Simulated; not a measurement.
# PtSe2: interstitial H, part 2 of 3

Aim: put interstitial H into a supercell of PtSe2 (P-3m1 host), relax it, and see where its spin, its levels and any extra charge sit.

DFT PBE, scalar-relativistic, plane waves, PAW.

### Step 3. Relaxing the defect cell

The COD entry's cell or inner coordinates are ideal or old and differ from later refinements, so a difference from it is no clean test against experiment.

Atoms within 3.2 Å of the site are nudged at random by about 0.03 Å, and the nearest get small starting moments, so that symmetry and spin can break.

Changes to input.yaml since step 2:

```diff
@@ -9,3 +9,3 @@
     - { symbol: Pt, position: [0.0, 0.333333, 0.0] }
-    - { symbol: Pt, position: [0.0, 0.333333, 0.5] }
+    - { symbol: Pt, position: [0.0018588022, 0.3335222584, 0.4993068924] }
     - { symbol: Pt, position: [0.0, 0.666667, 0.0] }
@@ -15,5 +15,5 @@
     - { symbol: Pt, position: [0.333333, 0.333333, 0.0] }
-    - { symbol: Pt, position: [0.333333, 0.333333, 0.5] }
+    - { symbol: Pt, position: [0.330204399, 0.3296611627, 0.4940592821] }
     - { symbol: Pt, position: [0.333333, 0.666667, 0.0] }
-    - { symbol: Pt, position: [0.333333, 0.666667, 0.5] }
+    - { symbol: Pt, position: [0.3388592867, 0.6680808785, 0.4994402421], spin: 0.5 }
     - { symbol: Pt, position: [0.666667, 0.0, 0.0] }
@@ -25,5 +25,5 @@
     - { symbol: Se, position: [0.111111, 0.222222, 0.125] }
-    - { symbol: Se, position: [0.111111, 0.222222, 0.625] }
+    - { symbol: Se, position: [0.1103028595, 0.2153155417, 0.6232178212] }
     - { symbol: Se, position: [0.111111, 0.555556, 0.125] }
-    - { symbol: Se, position: [0.111111, 0.555556, 0.625] }
+    - { symbol: Se, position: [0.1082975951, 0.5569474531, 0.6253082965], spin: 0.5 }
     - { symbol: Se, position: [0.111111, 0.888889, 0.125] }
@@ -33,3 +33,3 @@
     - { symbol: Se, position: [0.444444, 0.555556, 0.125] }
-    - { symbol: Se, position: [0.444444, 0.555556, 0.625] }
+    - { symbol: Se, position: [0.4448453028, 0.5501178618, 0.6254496538], spin: 0.5 }
     - { symbol: Se, position: [0.444444, 0.888889, 0.125] }
@@ -44,4 +44,4 @@
     - { symbol: Se, position: [0.222222, 0.111111, 0.875] }
-    - { symbol: Se, position: [0.222222, 0.444444, 0.375] }
-    - { symbol: Se, position: [0.222222, 0.444444, 0.875] }
+    - { symbol: Se, position: [0.2227294839, 0.4437145453, 0.3785698264] }
+    - { symbol: Se, position: [0.2213229569, 0.4484693233, 0.8726886491] }
     - { symbol: Se, position: [0.222222, 0.777778, 0.375] }
@@ -60,2 +60,5 @@
     - { symbol: Se, position: [0.888889, 0.777778, 0.875] }
+    - { symbol: H, position: [0.2531279317, 0.5019856646, 0.5847273511], spin: 0.5 }
+magnetization:
+  spin_polarized: true
 basis:
@@ -73,5 +76,10 @@
   stress: false
-  eigenvalues: true
+  eigenvalues: false
   bader: false
-  write_density: true
+  write_density: false
   volumetric_format: npy
+  populations: true
+relax:
+  adjacent_minimum: "off"
+  max_steps: 30
+  f_tol: 0.05
```

On the command line:

```sh
$ dft run input.yaml --threads 8 --pin off --max-ram 16384MiB --backend cpu --events-out ev --progress --plain --runs-dir out
```

What it wrote:

```text
settings of this run that can trade accuracy for cost: output.eigenvalues: false. Do not mix this run's numbers with those of runs without the same settings; the input reference describes each key
Warning: RAYON_NUM_THREADS=8 ignored (pool sized by the plan → 8); use --threads N
Engine: dft, aarch64-unknown-linux-gnu
Pseudopotentials: kind: paw
Pseudopotential: Pt, paw, valence charge 18, recommended cutoff 420 eV (normal), Pt.paw
Pseudopotential: Se, paw, valence charge 16, recommended cutoff 420 eV (normal), Se.paw
Pseudopotential: H, paw, valence charge 1, recommended cutoff 420 eV (normal), H.paw
Functional definition: PBE
  parameter kappa = 0.804
  parameter beta = 0.06672455060314922
  exchange = pbe_x(kappa = kappa, mu = beta*pi^2/3)
  correlation = pbe_c(beta = beta)
Crystal: 55 atoms, lattice volume = 1094.321 Å³
Basis set: ecut = 420 eV, 21339 PW (Γ), exchange–correlation on 150×150×144 points (8 copies of the dense FFT grid, shifted against one another)
Bands: 542, of which v1, the nominal top of the filled ones, is band 451 counted from 1 (450 counted from 0)
Symmetry: 1 space group operations
Space group: P1 (ITA 1), of the structure as read, at distance tolerance 1.0e-4 Å
Magnetic group: BNS 1.1 (UNI 1), of the structure as read, at distance tolerance 1.0e-4 Å
k-points: 5 of 9 (time reversal used)
Non-local potential: Pt, projectors of the file, l = 0: 3, l = 1: 2, l = 2: 2, l = 3: 1
Non-local potential: Se, projectors of the file, l = 0: 2, l = 1: 2, l = 2: 3, l = 3: 1
Non-local potential: H, projectors of the file, l = 0: 2, l = 1: 1
PAW form: soft (Blöchl's): semilocal exchange-correlation on the pseudo side does not see the compensation charge
PAW one-centre angular grid: Pt, 590 points (default); XC on 64 Gauss nodes
PAW one-centre angular grid: Se, 590 points (default); XC on 64 Gauss nodes
PAW one-centre angular grid: H, 110 points (default); XC on 64 Gauss nodes
Initial density: superposition of atomic densities (chi_scale 0.1, normalization cell)
Starting moments: Σ|m| = 2 μB on 4 of 55 sites
Initial wavefunctions: pseudopotential atomic-orbital guess
Functional: x = pbe(κ = 0.804, μ = 0.2195149727645171), c = pbe(β = 0.06672455060314922)
SCF iter   1: F=—  HF=-422345.552474 eV  |F-HF|=—  |Δ(HF+E_count)|=         —  Δρ=4.01e-2 (↑3.97e-2 ↓4.01e-2)  dr2=7.22e1  dr2_m=1.12e-1  M=0.970 μB ∫|m|=1.182 μB  β_m=0.30  ethr=3.10e-3  ⟨swp⟩=5.0  Hψ=17383  notcnv=0  defer=181
Mixer restart at iter 1: flushing history
preconditioner: auto → Resta (q_TF=auto, 2.641 Å⁻¹)  ε∞=5.9  [insulator: Δε(μ)=0.069 eV  Ē_g=10.096 eV  σ=0.050 eV  W_gap=0.67  n_scr=332 (ndim 8)  ℏωp=22.4 eV  f_vac=0.017  D(μ)=3.43/eV (n_scr^D=8)  ε∞_Penn≈5.9]
spin=Collinear: Resta preconditioning applied to the charge; magnetization (m = ρ↑ − ρ↓) channel mixes plain (no charge-response kernel on spin).
SCF iter   2: F=—  HF=-422334.666698 eV  |F-HF|=—  |Δ(HF+E_count)|=    1.09e1  Δρ=1.93e-2 (↑1.93e-2 ↓1.93e-2)  dr2=9.18e0  dr2_m=8.45e-2  M=0.752 μB ∫|m|=0.954 μB  β_m=0.38  ethr=3.10e-3  ⟨swp⟩=2.0  Hψ=7500  notcnv=0  defer=832
preconditioner: auto → Kerker (q_TF=auto, 2.641 Å⁻¹)  [metal: Δε(μ)=0.011 eV  Ē_g=10.185 eV  σ=0.050 eV  W_gap=0.12  n_scr=332 (ndim 8)  ℏωp=22.4 eV  f_vac=0.019  D(μ)=13.01/eV (n_scr^D=70)]
spin=Collinear: Kerker preconditioning applied to the charge; magnetization (m = ρ↑ − ρ↓) channel mixes plain (no charge-response kernel on spin).
SCF iter   3: F=—  HF=-422333.827168 eV  |F-HF|=—  |Δ(HF+E_count)|=   8.40e-1  Δρ=9.08e-3 (↑9.08e-3 ↓8.91e-3)  dr2=1.65e0  dr2_m=3.94e-2  M=0.524 μB ∫|m|=0.694 μB  β_m=0.69  ethr=1.02e-3  ⟨swp⟩=2.0  Hψ=6777  notcnv=0  defer=832
SCF iter   4: F=—  HF=-422334.001639 eV  |F-HF|=—  |Δ(HF+E_count)|=   1.74e-1  Δρ=1.65e-3 (↑1.61e-3 ↓1.65e-3)  dr2=2.01e-1  dr2_m=3.67e-3  M=0.194 μB ∫|m|=0.285 μB  β_m=0.70  ethr=1.83e-4  ⟨swp⟩=2.7  Hψ=8007  notcnv=0  defer=812
SCF iter   5: F=—  HF=-422333.995277 eV  |F-HF|=—  |Δ(HF+E_count)|=         —  Δρ=7.41e-4 (↑6.83e-4 ↓7.41e-4)  dr2=5.03e-2  dr2_m=1.01e-3  M=0.075 μB ∫|m|=0.128 μB  β_m=0.70  ethr=2.23e-5  ⟨swp⟩=3.0  Hψ=10880  notcnv=0  defer=812
SCF iter   6: F=—  HF=-422333.995076 eV  |F-HF|=—  |Δ(HF+E_count)|=   2.01e-4  Δρ=4.02e-4 (↑3.89e-4 ↓4.02e-4)  dr2=1.78e-2  dr2_m=1.79e-4  M=0.038 μB ∫|m|=0.068 μB  β_m=0.85  ethr=5.59e-6  ⟨swp⟩=2.0  Hψ=6076  notcnv=0  defer=812
SCF iter   7: F=—  HF=-422333.997513 eV  |F-HF|=—  |Δ(HF+E_count)|=   2.44e-3  Δρ=1.36e-4 (↑1.21e-4 ↓1.36e-4)  dr2=1.70e-3  dr2_m=3.86e-6  M=0.002 μB ∫|m|=0.007 μB  β_m=0.92  ethr=1.97e-6  ⟨swp⟩=2.0  Hψ=7409  notcnv=0  defer=812
SCF iter   8: F=—  HF=-422333.998001 eV  |F-HF|=—  |Δ(HF+E_count)|=   4.88e-4  Δρ=5.37e-5 (↑5.30e-5 ↓5.37e-5)  dr2=5.07e-4  dr2_m=3.18e-7  M=-0.001 μB ∫|m|=0.002 μB  β_m=0.96  ethr=1.89e-7  ⟨swp⟩=2.0  Hψ=8548  notcnv=0  defer=812
SCF iter   9: F=—  HF=-422333.997961 eV  |F-HF|=—  |Δ(HF+E_count)|=   3.97e-5  Δρ=3.47e-5 (↑3.39e-5 ↓3.47e-5)  dr2=1.61e-4  dr2_m=1.02e-7  M=-0.001 μB ∫|m|=0.002 μB  β_m=0.82  ethr=5.63e-8  ⟨swp⟩=2.0  Hψ=9058  notcnv=0  defer=812
SCF iter  10: F=—  HF=-422333.997953 eV  |F-HF|=—  |Δ(HF+E_count)|=   8.28e-6  Δρ=1.76e-5 (↑1.76e-5 ↓1.75e-5)  dr2=3.90e-5  dr2_m=9.14e-8  M=-0.001 μB ∫|m|=0.001 μB  β_m=0.91  ethr=1.79e-8  ⟨swp⟩=2.0  Hψ=9058  notcnv=0  defer=812
SCF iter  11: F=-422333.997955 eV  HF=-422333.997974 eV  |F-HF|=1.89e-5  |Δ(HF+E_count)|=   2.12e-5  Δρ=1.16e-5 (↑1.16e-5 ↓1.14e-5)  dr2=2.27e-5  dr2_m=2.89e-8  M=-0.001 μB ∫|m|=0.001 μB  ethr=4.32e-9  ⟨swp⟩=2.0  Hψ=14638  notcnv=0
WARN: the starting moments were not kept: the SCF closed with an absolute magnetisation of 9.4e-4 μB, where they sum to 2 μB in size (4 sites). That is at most 0.1 of that sum. Measured as dr2_m measures the in/out step, that magnetisation stands 2.5e-8 eV from none, at or under the dr2_threshold of 6.3e-5 eV: it is no larger than a step whose dr2_m would equal this threshold. The system may hold no moment; this SCF shows only that its start led to no more than that. To try another start: raise the starting moments (crystal.atoms[].spin, magnetization.per_species, magnetization.initial_magnetization, or on a non-collinear deck that types none of these the spinor_matrix: blocks that start its atoms; where the total moment is fixed, keep their sum and leave initial_magnetization as it is; typed ones take the place of any that the run laid by itself, positive ones on a crystal's lanthanoids without a Hubbard term where scf.initial_density.shell_occupations: [] is typed) or, if the notice of its spin-set hold's release reads "site moments contracting" or "site moments show no strong build", lengthen the hold (scf.mixing.spin_hold: { on: { confirm: 4 } }). Each may lead to a state that holds a moment. A second SCF, from the converged charge density, with the starting moments and any scf.initial_density.shell_occupations laid on it anew, would have followed, and was not run: the deck does not ask for one (magnetization.retry_lost_moments is false, the default). To let it run, set magnetization.retry_lost_moments: true and run the deck again, where that key's refused combinations let it; where memory then withholds it, that run's warning says so.
SCF 1 converged in 11 iterations: F = -422333.997955 eV  dr2 = 2.27e-5
relax step   1: F+E_penalty+E_count = -422333.99795517 eV  Δ(F+E_penalty+E_count) = +0.000e0 eV  max|allowed force component| = 2.027e0 eV/Å  Δτ_max = 0.0000 Å  (11 SCF iters, dr2 threshold 6.25e-5 eV, accepted)
[... from here on, the SCF cycles and remarks between the steps are left out ...]
relax step   2: F+E_penalty+E_count = -422334.91210520 eV  Δ(F+E_penalty+E_count) = -9.142e-1 eV  max|allowed force component| = 7.857e-1 eV/Å  Δτ_max = 0.1951 Å  (8 SCF iters, dr2 threshold 1.00e-4 eV, accepted)
relax step   3: F+E_penalty+E_count = -422335.18799787 eV  Δ(F+E_penalty+E_count) = -2.759e-1 eV  max|allowed force component| = 2.556e-1 eV/Å  Δτ_max = 0.1946 Å  (6 SCF iters, dr2 threshold 3.86e-5 eV, accepted)
relax step   4: F+E_penalty+E_count = -422335.26758665 eV  Δ(F+E_penalty+E_count) = -7.959e-2 eV  max|allowed force component| = 2.235e-1 eV/Å  Δτ_max = 0.1959 Å  (7 SCF iters, dr2 threshold 6.91e-6 eV, accepted)
relax step   5: F+E_penalty+E_count = -422335.32388226 eV  Δ(F+E_penalty+E_count) = -5.630e-2 eV  max|allowed force component| = 1.996e-1 eV/Å  Δτ_max = 0.1951 Å  (7 SCF iters, dr2 threshold 5.28e-6 eV, accepted)
relax step   6: F+E_penalty+E_count = -422335.36737706 eV  Δ(F+E_penalty+E_count) = -4.349e-2 eV  max|allowed force component| = 2.416e-1 eV/Å  Δτ_max = 0.2000 Å  (6 SCF iters, dr2 threshold 3.05e-5 eV, accepted)
relax step   7: F+E_penalty+E_count = -422335.44232309 eV  Δ(F+E_penalty+E_count) = -7.495e-2 eV  max|allowed force component| = 3.843e-1 eV/Å  Δτ_max = 0.1966 Å  (6 SCF iters, dr2 threshold 4.66e-5 eV, accepted)
relax step   8: F+E_penalty+E_count = -422335.54897160 eV  Δ(F+E_penalty+E_count) = -1.066e-1 eV  max|allowed force component| = 4.017e-1 eV/Å  Δτ_max = 0.1958 Å  (7 SCF iters, dr2 threshold 1.00e-4 eV, accepted)
relax step   9: F+E_penalty+E_count = -422335.71240895 eV  Δ(F+E_penalty+E_count) = -1.634e-1 eV  max|allowed force component| = 5.575e-1 eV/Å  Δτ_max = 0.1995 Å  (8 SCF iters, dr2 threshold 1.00e-4 eV, accepted)
relax step  10: F+E_penalty+E_count = -422335.85085411 eV  Δ(F+E_penalty+E_count) = -1.384e-1 eV  max|allowed force component| = 5.372e-1 eV/Å  Δτ_max = 0.1960 Å  (7 SCF iters, dr2 threshold 1.00e-4 eV, accepted)
relax step  11: F+E_penalty+E_count = -422335.92844272 eV  Δ(F+E_penalty+E_count) = -7.759e-2 eV  max|allowed force component| = 2.611e-1 eV/Å  Δτ_max = 0.2000 Å  (6 SCF iters, dr2 threshold 1.00e-4 eV, accepted)
relax step  12: F+E_penalty+E_count = -422335.93287955 eV  Δ(F+E_penalty+E_count) = -4.437e-3 eV  max|allowed force component| = 1.682e-1 eV/Å  Δτ_max = 0.1009 Å  (7 SCF iters, dr2 threshold 1.61e-5 eV, accepted)
relax step  13: F+E_penalty+E_count = -422335.94519540 eV  Δ(F+E_penalty+E_count) = -1.232e-2 eV  max|allowed force component| = 8.530e-2 eV/Å  Δτ_max = 0.0290 Å  (7 SCF iters, dr2 threshold 6.68e-6 eV, accepted)
SCF iter   1: F=—  HF=-422335.945243 eV  |F-HF|=—  |Δ(HF+E_count)|=         —  Δρ=2.89e-4 (↑2.65e-4 ↓2.89e-4)  dr2=8.23e-4  dr2_m=1.16e-4  M=-0.000 μB ∫|m|=0.004 μB  β_m=0.65  ethr=9.59e-7  ⟨swp⟩=2.0  Hψ=10212  notcnv=0  defer=816
preconditioner: auto → Resta (q_TF=auto, 2.641 Å⁻¹)  ε∞=5.9  [insulator: Δε(μ)=0.058 eV  Ē_g=10.104 eV  σ=0.050 eV  W_gap=0.54  n_scr=332 (ndim 8)  ℏωp=22.4 eV  f_vac=0.030  D(μ)=12.45/eV (n_scr^D=58)  ε∞_Penn≈5.9]
spin=Collinear: Resta preconditioning applied to the charge; magnetization (m = ρ↑ − ρ↓) channel mixes plain (no charge-response kernel on spin).
SCF iter   2: F=—  HF=-422335.946203 eV  |F-HF|=—  |Δ(HF+E_count)|=   9.59e-4  Δρ=1.19e-4 (↑1.05e-4 ↓1.19e-4)  dr2=1.44e-4  dr2_m=1.95e-5  M=-0.000 μB ∫|m|=0.002 μB  β_m=0.65  ethr=9.14e-8  ⟨swp⟩=2.0  Hψ=10044  notcnv=0  defer=816
SCF iter   3: F=—  HF=-422335.946245 eV  |F-HF|=—  |Δ(HF+E_count)|=   4.22e-5  Δρ=3.10e-5 (↑2.74e-5 ↓3.10e-5)  dr2=5.57e-5  dr2_m=7.50e-7  M=-0.000 μB ∫|m|=0.001 μB  β_m=0.59  ethr=1.60e-8  ⟨swp⟩=2.0  Hψ=9598  notcnv=0  defer=816
SCF iter   4: F=—  HF=-422335.946243 eV  |F-HF|=—  |Δ(HF+E_count)|=   2.02e-6  Δρ=9.96e-6 (↑7.93e-6 ↓9.96e-6)  dr2=4.61e-6  dr2_m=1.07e-7  M=-0.000 μB ∫|m|=0.000 μB  β_m=0.76  ethr=6.19e-9  ⟨swp⟩=2.0  Hψ=9354  notcnv=0  defer=816
SCF iter   5: F=—  HF=-422335.946244 eV  |F-HF|=—  |Δ(HF+E_count)|=   8.92e-7  Δρ=3.56e-6 (↑3.24e-6 ↓3.56e-6)  dr2=1.31e-6  dr2_m=5.31e-9  M=-0.000 μB ∫|m|=0.000 μB  β_m=0.71  ethr=5.11e-10  ⟨swp⟩=2.0  Hψ=9238  notcnv=0  defer=816
SCF iter   6: F=—  HF=-422335.946244 eV  |F-HF|=—  |Δ(HF+E_count)|=   9.93e-8  Δρ=1.42e-6 (↑1.38e-6 ↓1.42e-6)  dr2=1.35e-7  dr2_m=2.47e-10  M=-0.000 μB ∫|m|=0.000 μB  β_m=0.77  ethr=1.45e-10  ⟨swp⟩=2.0  Hψ=7457  notcnv=0  defer=816
Step cancelled. What follows is not a result of the run: it is the report of the last solve that finished, which converged after 7 SCF iterations.
Magnetization: 0.0000 μB (450.5000 up, 450.5000 down)
Absolute magnetization: 0.0000 μB (∫|ρ↑−ρ↓|, with the PAW one-centre terms)
Spin contamination: 0.0000 ħ² per cell (⟨S²⟩ above its minimum at these occupations)
Per-site moments (μB) at R_I (Å): [(2.2897000848796668e-8, 1.0360323672725402), (1.5122167324179032e-8, 1.033040183653509), (-5.31451086255839e-8, 1.0326378262382754), (1.6054262649306523e-8, 1.0380698841164848), (-5.769862587724142e-8, 1.0355377251599973), (-9.000848233154578e-8, 1.0330868514823734), (-6.3260264078239e-8, 1.0355895319314865), (-8.39611576602065e-8, 1.0333692810300694), (-3.151034226075837e-8, 1.0361579952737467), (-1.0469739517283646e-7, 1.0310080083932125), (-2.3275381026467706e-8, 1.0371543950990945), (5.4371640046075896e-8, 0.6889445901167073), (-4.905959363759592e-8, 1.0325717667533285), (-3.4508463576040796e-8, 1.038128374414078), (1.8589103977689435e-7, 1.0341741003758762), (-1.6745546609162465e-8, 1.035722760564768), (-2.5065810480133952e-8, 1.0361630372288242), (-4.122720448449262e-8, 1.0312686200237138), (6.288771125080339e-11, 1.0326378262382754), (6.280455132755025e-8, 1.0391225168682077), (2.2969214979195764e-8, 1.037195176311925), (-1.550631874466068e-7, 1.0260545085612631), (-8.006708671611148e-8, 1.0408280944662562), (1.1589376417520449e-7, 1.0365547594137579), (-1.1236760030011996e-7, 1.035757707579976), (-1.1568901735242974e-7, 1.0334744689716082), (9.695657566606867e-8, 1.0392729399764495), (5.313174966100737e-8, 0.688698076189258), (1.1030034614801457e-8, 1.0371543950990945), (-3.942717062318751e-8, 1.0258083020873725), (2.626325717174192e-7, 1.0374923640727447), (1.7966276390132836e-8, 1.035722760564768), (9.483364432850495e-9, 1.0357490512113325), (-3.952020646273768e-8, 1.0337110764543187), (-4.689573735260875e-8, 1.0325717667533285), (6.849238867788231e-8, 1.0392977291010592), (-3.6929539504215164e-8, 1.0349692362905025), (-3.5773680679313056e-8, 1.0360730489460188), (1.184474507601827e-7, 1.0284798458746995), (6.131205537260198e-10, 1.0376880936070878), (4.329679033445473e-7, 1.0391955399646926), (6.751655875147796e-8, 1.0400733686617782), (-2.8024664619405786e-8, 1.0378239380409937), (1.1197799970225091e-7, 1.0349676214965264), (-7.273163031016296e-9, 1.036384458822551), (-5.6772564026550593e-8, 1.0341741003758762), (6.120674456458493e-8, 1.0284376092070087), (-9.004766686446742e-8, 1.0377165492561478), (1.2005539521627155e-7, 1.033040183653509), (1.673847902321525e-7, 1.0384778852830514), (-6.378762614751295e-8, 1.0376259931850529), (1.3568621568025658e-7, 1.0349814553552044), (8.512985723561444e-8, 1.034736132894545), (-3.289341853666132e-8, 1.0360323672725402), (6.701553432754724e-8, 0.688698076189258)]
Free energy (F): -422335.945195 eV
Harris-Foulkes:  -422335.945196 eV  (|F-HF|=4.71e-7)
Internal energy: -422335.929528 eV  (E = F + TS)
E sigma→0 (E₀):  -422335.937362 eV
Entropy (-TS):   -0.015667 eV (-0.285 meV/atom)
Fermi energy:    13.222666 eV
--- Per-component energies (eV) ---
  E_band       = -17194.705447
  E_kinetic    = 15766.959027
  E_local      = -120172.074878  (includes V_loc(G=0)·N_el)
  E_nonlocal   = -17822.284044
  E_hartree    = 55706.271642
  E_xc         = -8485.046024
  E_vxc        = -9015.372679  (∫ρ·V_xc dr)
  E_paw        = -239005.090732  (= ΣΔE_a)
  E_vpaw       = 2635.507787  (= ΣTr[D̂ρ^β])
  E_aug_tail   = -0.019044  (compensation charges beyond the density's cutoff)
  E_ewald      = -108324.645475
  E_smearing   = -0.015667  (= −TS)
  E_closure    = 0.000000  (closes the sum)
  Σ components = -422335.945195   (vs F -422335.945195, Δ=0.00e0)
--- Forces (eV/Å), atoms counted from 1 ---
  atom   1  Pt     0.00380507    -0.00069215    -0.00304365
  atom   2  Pt     0.01375554    -0.00856527     0.00481997
  atom   3  Pt    -0.00920505     0.00806692    -0.00665645
  atom   4  Pt    -0.00001400    -0.00479276     0.00598965
  atom   5  Pt    -0.00501853     0.00077832    -0.00223894
  atom   6  Pt     0.01508299    -0.01409329     0.01043477
  atom   7  Pt    -0.00236132     0.00433932    -0.00227987
  atom   8  Pt     0.01792842    -0.00230176     0.00635138
  atom   9  Pt    -0.00143526     0.00106466    -0.00471913
  atom  10  Pt    -0.00444553    -0.02813108    -0.00546897
  atom  11  Pt    -0.00637989     0.00128610    -0.01677898
  atom  12  Pt    -0.06749341     0.02977059    -0.01087826
  atom  13  Pt    -0.01406338     0.00860029    -0.00562294
  atom  14  Pt     0.00348519     0.00729246     0.00460243
  atom  15  Pt     0.00610768    -0.00250045    -0.00335261
  atom  16  Pt    -0.00375105     0.00051199     0.00850569
  atom  17  Pt     0.00071682    -0.00295155    -0.00205340
  atom  18  Pt     0.02926094     0.01147834     0.00215358
  atom  19  Se     0.00680291    -0.00198175     0.00315267
  atom  20  Se    -0.00000042     0.00103507    -0.00319749
  atom  21  Se    -0.00254136     0.00301298     0.00154673
  atom  22  Se     0.00344251     0.00366069    -0.00067471
  atom  23  Se    -0.00516985     0.00328404    -0.00165047
  atom  24  Se    -0.01017633    -0.00024800    -0.00095072
  atom  25  Se     0.00807491    -0.00294282     0.00442653
  atom  26  Se    -0.00181062     0.00433201    -0.00444658
  atom  27  Se     0.00408616    -0.00439489     0.00264697
  atom  28  Se     0.08530238    -0.04702534     0.05085309
  atom  29  Se    -0.00589930     0.00120146    -0.00008950
  atom  30  Se    -0.00502824     0.00297694    -0.00889972
  atom  31  Se     0.00867949    -0.00541579     0.01144124
  atom  32  Se     0.00675542     0.00105123    -0.00487760
  atom  33  Se     0.00651061    -0.00595591     0.00576602
  atom  34  Se     0.00490205    -0.00255515    -0.00521207
  atom  35  Se     0.00691245    -0.00411086    -0.00143270
  atom  36  Se     0.00097175    -0.00094692    -0.00464258
  atom  37  Se    -0.00925335     0.00452598    -0.00221203
  atom  38  Se    -0.00367650     0.00340146    -0.00066210
  atom  39  Se     0.00642356    -0.01140726    -0.00507048
  atom  40  Se     0.00726212     0.00016207     0.01028083
  atom  41  Se    -0.00368853    -0.00137071     0.00203109
  atom  42  Se    -0.00430511     0.00151238     0.01388649
  atom  43  Se    -0.00077690    -0.00075729     0.00166704
  atom  44  Se     0.00241984     0.00447311     0.00386460
  atom  45  Se    -0.00131908    -0.00213694    -0.01102711
  atom  46  Se    -0.01971304     0.01274538    -0.02554399
  atom  47  Se     0.00878686    -0.00384917    -0.00202844
  atom  48  Se     0.00406700    -0.00334131     0.01467938
  atom  49  Se    -0.00839450     0.00697310    -0.01634935
  atom  50  Se     0.01212349    -0.00663103     0.00229846
  atom  51  Se     0.00180602     0.00433656     0.00090537
  atom  52  Se    -0.00335888    -0.00571336     0.00440399
  atom  53  Se    -0.00446429     0.00542499    -0.00926684
  atom  54  Se    -0.00414099     0.00197798    -0.00158667
  atom  55  H     -0.06760034     0.03554908    -0.00385779
  max |Σ_I F_I| component: 6.41e-5 eV/Å
End of that report.
Error: SIGTERM received: cancelled by the caller after 6 completed SCF iterations
```

Run time: 79 min. Hardware: 8 threads of Arm Neoverse N1, shared host.

| step | energy from step 1 (eV) | largest force component (eV/Å) |
| --- | --- | --- |
| 1 | 0.000 | 2.027 |
| 2 | -0.914 | 0.786 |
| 3 | -1.190 | 0.256 |
| 4 | -1.270 | 0.223 |
| 5 | -1.326 | 0.200 |
| 6 | -1.369 | 0.242 |
| 7 | -1.444 | 0.384 |
| 8 | -1.551 | 0.402 |
| 9 | -1.714 | 0.558 |
| 10 | -1.853 | 0.537 |
| 11 | -1.930 | 0.261 |
| 12 | -1.935 | 0.168 |
| 13 | -1.947 | 0.085 |


(Part 2 of 3 ends here.)
